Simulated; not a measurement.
# C₃H₈ClGaSi₂: single points with varied inputs, part 2 of 2

Gaussian basis; the settings change from run to run.

## (8) PBEsol/def2-SVPD

This run has atoms shaken by 0.15 Å, density fitting with def2-universal-jkfit.

in.yaml

```yaml
crystal:
  periodic: [false, false, false]
  atoms:
    - {symbol: Si, position_ang: [0.435116, -0.259719, 2.836450]}
    - {symbol: Si, position_ang: [0.604545, -1.312049, 0.639525]}
    - {symbol: C, position_ang: [0.531792, 0.051381, -0.317414]}
    - {symbol: C, position_ang: [-0.712195, -0.565674, -1.526056]}
    - {symbol: C, position_ang: [-0.904094, 0.643377, -2.403582]}
    - {symbol: Ga, position_ang: [0.610556, 1.489974, -1.517451]}
    - {symbol: Cl, position_ang: [1.743083, 3.120328, -1.456987]}
    - {symbol: H, position_ang: [0.564710, -1.176541, 4.040213]}
    - {symbol: H, position_ang: [-1.328713, -0.065861, 2.916209]}
    - {symbol: H, position_ang: [0.721543, 1.366531, 2.791226]}
    - {symbol: H, position_ang: [-0.024557, -2.409742, 0.953792]}
    - {symbol: H, position_ang: [2.097705, -1.733691, 0.766696]}
    - {symbol: H, position_ang: [-1.429602, -1.023593, -1.156622]}
    - {symbol: H, position_ang: [-0.695791, 0.454220, -3.517393]}
    - {symbol: H, position_ang: [-2.002184, 1.346271, -2.417129]}
basis:
  gaussian: {orbitals: def2-SVPD, fitting: {mean_field: def2-universal-jkfit}}
hamiltonian: {xc: {name: PBEsol}}
output: {forces: true}
```

Command:

```bash
dft run in.yaml --threads 2 --pin off --events-out ev --progress --plain --max-ram 22528MiB --backend cpu
```

What it wrote, shortened:

```text
Functional definition: PBEsol
  name "PBEsol"
  cite "Perdew et al., Phys. Rev. Lett. 100, 136406 (2008) doi:10.1103/PhysRevLett.100.136406"
  cite "Perdew, Burke & Ernzerhof, Phys. Rev. Lett. 77, 3865 (1996) doi:10.1103/PhysRevLett.77.3865"
  parent pbesol
[...]
1019 factors; integrals over basis functions are off by at most 4.2e-1 eV
[...]
mean field -83746.38977732 eV, -3077.6230589747 hartree, gradient 8.1e-5 eV, S^2 0.000000; 0 other end points of the search recorded, 0 dependent functions left out
[...]
reference -83746.38984832 eV, -3077.6230615841 hartree; 51, 51 occupied and 186, 186 virtual orbitals, 1019 factors
Total energy: -83746.38984832 eV, -3077.6230615841 hartree
Atom 0 at     0.435116    -0.259719     2.836450 Å, force    -3.019182     1.578361    -0.626954 eV/Å
Atom 1 at     0.604545    -1.312049     0.639525 Å, force     5.326287     1.464181     3.806307 eV/Å
[...]
Atom 5 at     0.610556     1.489974    -1.517451 Å, force    -1.683087    -1.826726    -0.484036 eV/Å
Atom 6 at     1.743083     3.120328    -1.456987 Å, force     1.948306     2.930985     0.060033 eV/Å
Atom 7 at     0.564710    -1.176541     4.040213 Å, force     0.487156     0.409427     0.048606 eV/Å
Atom 8 at    -1.328713    -0.065861     2.916209 Å, force     2.169975    -0.314372    -0.172357 eV/Å
Atom 9 at     0.721543     1.366531     2.791226 Å, force     0.185971    -1.797388     0.424175 eV/Å
Atom 10 at    -0.024557    -2.409742     0.953792 Å, force    -3.248608    -4.361188     0.284199 eV/Å
Atom 11 at     2.097705    -1.733691     0.766696 Å, force    -0.379249    -0.044425    -0.070855 eV/Å
Atom 12 at    -1.429602    -1.023593    -1.156622 Å, force    -7.521474    -5.798585     3.643973 eV/Å
Atom 13 at    -0.695791     0.454220    -3.517393 Å, force    -0.370703     0.080657     0.855606 eV/Å
Atom 14 at    -2.002184     1.346271    -2.417129 Å, force     2.603816    -2.183519     0.221934 eV/Å
Dipole moment:    -0.186416    -0.129819    -0.463129 e Å
```

Wall time 6 s (2 threads of AMD EPYC 7R13, shared host); peak memory 0.78 GiB.

Largest force 13.568 eV/Å, dipole 2.48 D.

## (9) B2PLYP/def2-TZVPP

Set apart from the defaults: charge -1, multiplicity 2, atoms shaken by 0.08 Å.

in.yaml

```yaml
crystal:
  periodic: [false, false, false]
  atoms:
    - {symbol: Si, position_ang: [0.072364, -0.342869, 2.769798]}
    - {symbol: Si, position_ang: [0.614973, -1.303503, 0.788206]}
    - {symbol: C, position_ang: [0.197121, -0.174339, -0.662446]}
    - {symbol: C, position_ang: [-0.816455, -0.415424, -1.693449]}
    - {symbol: C, position_ang: [-0.913897, 0.805526, -2.445416]}
    - {symbol: Ga, position_ang: [0.747727, 1.623150, -1.553732]}
    - {symbol: Cl, position_ang: [1.854178, 3.032371, -1.487105]}
    - {symbol: H, position_ang: [0.701332, -0.938998, 3.922212]}
    - {symbol: H, position_ang: [-1.197936, 0.171681, 2.925316]}
    - {symbol: H, position_ang: [0.848327, 1.152258, 2.906807]}
    - {symbol: H, position_ang: [0.073707, -2.674592, 0.814201]}
    - {symbol: H, position_ang: [2.106560, -1.655638, 0.821884]}
    - {symbol: H, position_ang: [-1.436273, -1.315308, -1.469250]}
    - {symbol: H, position_ang: [-0.682198, 0.413067, -3.436787]}
    - {symbol: H, position_ang: [-1.839358, 1.434290, -2.558898]}
basis:
  gaussian: {orbitals: def2-TZVPP}
total_charge: -1
magnetization: {spin_polarized: true, initial_magnetization: 1}
hamiltonian: {xc: {name: B2PLYP}}
```

Command:

```bash
dft run in.yaml --threads 2 --pin off --events-out ev --progress --plain --max-ram 22528MiB --backend cuda --devices 0, --max-vram 18GiB
```

What it wrote, shortened:

```text
Functional definition: B2PLYP
  name "B2PLYP"
  cite "Grimme, J. Chem. Phys. 124, 034108 (2006) doi:10.1063/1.2148954"
  cite "Becke, Phys. Rev. A 38, 3098 (1988) doi:10.1103/PhysRevA.38.3098"
  cite "Lee, Yang & Parr, Phys. Rev. B 37, 785 (1988) doi:10.1103/PhysRevB.37.785"
[...]
2239 factors; integrals over basis functions are off by at most 1.1e-3 eV
[...]
mean field -83862.23656650 eV, -3081.8803499534 hartree, gradient 7.8e-6 eV, S^2 0.801324; 4 other end points of the search recorded, 0 dependent functions left out
27 core orbitals not correlated: weight in the atoms' cores, before any rotation towards them, 1.000 or more for the frozen orbitals, at most 0.000 for the correlated occupied ones
reference -83862.23680113 eV, -3081.8803585757 hartree; 25, 24 occupied and 327, 328 virtual orbitals, 2239 factors
second order -40.04156944 eV of doubles, -0.00000000 eV of singles
Total energy: -83873.04802488 eV, -3082.2776637204 hartree
```

Wall time 13 s (1 × H100 (card shared with other runs) with 2 threads of AMD EPYC 7R13, shared host); peak host memory 1.8 GiB.

⟨S²⟩ 0.801.

## (10) CAM-B3LYP/STO-3G

This run has D3(BJ) with three-body dispersion, the search for lower states set to full.

in.yaml

```yaml
crystal:
  periodic: [false, false, false]
  atoms:
    - {symbol: Si, position_ang: [0.153839, -0.164887, 2.826575]}
    - {symbol: Si, position_ang: [0.646656, -1.295226, 0.836639]}
    - {symbol: C, position_ang: [0.198822, -0.205760, -0.586470]}
    - {symbol: C, position_ang: [-0.774055, -0.357085, -1.511056]}
    - {symbol: C, position_ang: [-0.904564, 0.757177, -2.528508]}
    - {symbol: Ga, position_ang: [0.622871, 1.500473, -1.470378]}
    - {symbol: Cl, position_ang: [1.958161, 3.160853, -1.343404]}
    - {symbol: H, position_ang: [0.586775, -0.941611, 4.019925]}
    - {symbol: H, position_ang: [-1.311791, 0.078045, 2.924952]}
    - {symbol: H, position_ang: [0.845978, 1.153436, 2.841441]}
    - {symbol: H, position_ang: [-0.097307, -2.588318, 0.789128]}
    - {symbol: H, position_ang: [2.105203, -1.594691, 0.800870]}
    - {symbol: H, position_ang: [-1.440813, -1.223721, -1.548113]}
    - {symbol: H, position_ang: [-0.726552, 0.440892, -3.559045]}
    - {symbol: H, position_ang: [-1.863222, 1.280403, -2.492555]}
basis:
  gaussian: {orbitals: STO-3G}
hamiltonian: {xc: {name: CAM-B3LYP}, dispersion: d3bjatm}
scf: {lower_state_search: full}
output: {forces: true}
```

Command:

```bash
dft run in.yaml --threads 2 --pin off --events-out ev --progress --plain --max-ram 22528MiB --backend cpu
```

What it wrote, shortened:

```text
Functional definition: CAM-B3LYP
  name "CAM-B3LYP"
  cite "Yanai, Tew & Handy, Chem. Phys. Lett. 393, 51 (2004) doi:10.1016/j.cplett.2004.06.011"
  cite "Iikura, Tsuneda, Yanai & Hirao, J. Chem. Phys. 115, 3540 (2001) doi:10.1063/1.1383587"
  cite "Becke, Phys. Rev. A 38, 3098 (1988) doi:10.1103/PhysRevA.38.3098"
  cite "Lee, Yang & Parr, Phys. Rev. B 37, 785 (1988) doi:10.1103/PhysRevB.37.785"
  cite "Vosko, Wilk & Nusair, Can. J. Phys. 58, 1200 (1980) doi:10.1139/p80-159"
[...]
  # Exact exchange under (alpha + beta erf(omega r))/r, Becke's under what is left of 1/r.
[...]
791 factors; integrals over basis functions are off by at most 6.0e-5 eV
315 factors; integrals over basis functions are off by at most 1.8e-6 eV
[...]
mean field -82922.73898650 eV, -3047.3544507025 hartree, gradient 6.8e-6 eV, S^2 0.000000; 5 other end points of the search recorded, 0 dependent functions left out
[...]
Atom 5 at     0.622871     1.500473    -1.470378 Å, force    -0.344504    -1.138967     0.510470 eV/Å
Atom 6 at     1.958161     3.160853    -1.343404 Å, force    -1.418494    -1.765944    -0.135590 eV/Å
Atom 7 at     0.586775    -0.941611     4.019925 Å, force    -0.354746     0.624738    -0.959309 eV/Å
Atom 8 at    -1.311791     0.078045     2.924952 Å, force     1.192091    -0.183172    -0.031284 eV/Å
Atom 9 at     0.845978     1.153436     2.841441 Å, force    -0.577434    -1.066538     0.031114 eV/Å
Atom 10 at    -0.097307    -2.588318     0.789128 Å, force     0.592008     1.075708    -0.117599 eV/Å
Atom 11 at     2.105203    -1.594691     0.800870 Å, force    -1.155404     0.214695    -0.077033 eV/Å
Atom 12 at    -1.440813    -1.223721    -1.548113 Å, force    -0.333877    -0.358374    -0.059834 eV/Å
Atom 13 at    -0.726552     0.440892    -3.559045 Å, force     0.085617    -0.053198    -0.116926 eV/Å
Atom 14 at    -1.863222     1.280403    -2.492555 Å, force    -0.113225     0.075920     0.060126 eV/Å
Dipole moment:    -0.306947    -0.450047     0.017288 e Å
```

It took 13 s on 2 threads of AMD EPYC 7R13, shared host; peak memory 0.78 GiB.

Largest force 3.938 eV/Å, dipole 2.62 D.

## (11) The runs in one table

| level | charge | multiplicity | geometry | functions | energy (eV) | time |
| --- | --- | --- | --- | --- | --- | --- |
| rPW86-PBE/aug-pcseg-2 | 0 | 1 | scaled | 531 | -83945.383 | 6 s |
| CAM-B3LYP/x2c-TZVPPall | 0 | 3 | relaxed | 379 | -84488.798 | 8 s |
| SPW92/aug-cc-pVDZ | 0 | 3 | relaxed | 258 | -83676.187 | 13 s |
| B97M-V/def2-TZVPP | 0 | 1 | relaxed | 379 | -83882.543 | 3.5 s |
| PBE-QIDH/aug-pcseg-2 | 0 | 1 | shaken | 531 | -83861.080 | 15 s |
| BHLYP/def2-SVP | 0 | 1 | relaxed | 168 | -83877.360 | 4.7 s |
| PBEsol/def2-SVPD | 0 | 1 | shaken | 237 | -83746.390 | 6 s |
| B2PLYP/def2-TZVPP | -1 | 2 | shaken | 379 | -83873.048 | 13 s |
| CAM-B3LYP/STO-3G | 0 | 1 | relaxed | 68 | -82923.138 | 13 s |

## (12) Outcome

This closing draws on all 2 parts.

| quantity | value |
| --- | --- |
| runs | 9 |
| quickest | B97M-V/def2-TZVPP, 3.5 s |
| slowest | PBE-QIDH/aug-pcseg-2, 15 s |
| spread of total energies, same state and geometry | 959.4 eV |
| dipole, same state and geometry | 1.95 to 2.62 D |

In words: Run time spans a factor of 4, from B97M-V/def2-TZVPP to PBE-QIDH/aug-pcseg-2. The jobs differ in tasks and options as well as level. The totals spread over 959 eV; they can't be compared across methods or bases. At the PBE0-D4/def2-TZVP geometry and in the same state, runs without warnings or point charges leave forces up to 3.94 eV/Å (CAM-B3LYP/STO-3G), against 13.6 eV/Å where the atoms were moved. At that geometry and state the dipole changes by 34 % between the lowest and highest value.
